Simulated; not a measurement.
Program: an electronic-structure code.

input.yaml

```yaml
crystal:
  lattice:
    - [5.892604, 0.0, 0.0]
    - [0.0, 5.329, 0.0]
    - [0.0, 0.0, 16.750028]
  atoms:
    - { symbol: Si, position: [0.0, 0.0, 0.0597014] }
    - { symbol: Si, position: [0.5, 0.25, 0.0597014] }
    - { symbol: O, position: [0.01924292, -0.00418067, 0.16165543] }
    - { symbol: O, position: [0.1939, 0.25, 0.0597014] }
    - { symbol: O, position: [0.51113011, -0.01437507, 0.12680256] }
    - { symbol: O, position: [0.8061, 0.25, 0.0597014] }
    - { symbol: Si, position: [0.49084371, -0.00643226, 0.25001339] }
    - { symbol: Si, position: [-0.00039648, 0.24548192, 0.24490492] }
    - { symbol: O, position: [0.43253911, -0.04884313, 0.36232651] }
    - { symbol: O, position: [0.67588614, 0.25005331, 0.24622995] }
    - { symbol: O, position: [1.01716802, 0.00122816, 0.30360083] }
    - { symbol: O, position: [0.30855293, 0.26711789, 0.25881978] }
    - { symbol: Si, position: [0.0, 0.5, 0.0597014] }
    - { symbol: Si, position: [0.5, 0.75, 0.0597014] }
    - { symbol: O, position: [0.00388788, 0.4993352, 0.16382047] }
    - { symbol: O, position: [0.1939, 0.75, 0.0597014] }
    - { symbol: O, position: [0.50823181, 0.50006519, 0.1142711] }
    - { symbol: O, position: [0.8061, 0.75, 0.0597014] }
    - { symbol: Si, position: [0.5254913, 0.5069731, 0.27403746] }
    - { symbol: Si, position: [0.01328702, 0.74477914, 0.24182768] }
    - { symbol: O, position: [0.5394374, 0.56763065, 0.36846048] }
    - { symbol: O, position: [0.70285308, 0.74737853, 0.2465476] }
    - { symbol: O, position: [0.9947017, 0.49902616, 0.30058797] }
    - { symbol: O, position: [0.30465117, 0.74205374, 0.23655867] }
    - { symbol: O, position: [0.56663737, 0.06884429, 0.41876625], spin: 1.0 }
    - { symbol: H, position: [0.50815529, 0.43393732, 0.39847902] }
magnetization:
  spin_polarized: true
basis:
  ecutwfc: 420.0
kpoints:
  mp_grid: { grid: [2, 2, 1] }
hamiltonian:
  xc: pbe
  dispersion: d3bj
  pseudopotentials: { kind: paw, paw: { folder: soft_1 } }
scf:
  occupations: { method: fermi_dirac, width: 0.02 }
  lower_state_search: "off"
  max_iter: 97
md:
  timestep: 0.5
  n_steps: 25
  ensemble: nvt_langevin
  temperature: 1400.0
  initial_velocities: maxwell_boltzmann
  seed: 137468
  friction: 0.02
  constraints: [{ sites: [0, 1, 3, 5, 12, 13, 15, 17] }]
  dt: 0.5
```

Run as:

```bash
$ dft run input.yaml --threads 2 --pin off --max-ram 5120MiB --backend cpu --events-out ev --progress --plain --runs-dir out
```

Q: What does the program answer?

A: The program refused the input.

```
Error: YAML parse error: error: line 56 column 3: unknown field `dt`, expected one of timestep, n_steps, ensemble, temperature, temperature_schedule, friction, pressure, stress_2d, fix_cell, beads, quantum_up_to, nose_hoover, initial_velocities, initial_site_velocities, seed, constraints, density_extrapolation, masses
  --> <input>:56:3
   |
54 |   friction: 0.02
55 |   constraints: [{ sites: [0, 1, 3, 5, 12, 13, 15, 17] }]
56 |   dt: 0.5
   |   ^ unknown field `dt`, expected one of timestep, n_steps, ensemble, temperature, temperature_schedule, friction, pressure, stress_2d, fix_cell, beads, quantum_up_to, nose_hoover, initial_velocities, initial_site_velocities, seed, constraints, density_extrapolation, masses
57 | checkpoint: { write: ck, compress: false, write_wavefunctions: fals…
```

Timing: the PBE-D3(BJ) dynamics run behind this (26 atoms in its input) lasted 0.02 s of wall time on 2 threads of Arm Neoverse V2. The host was shared with other jobs. The program was a development build.
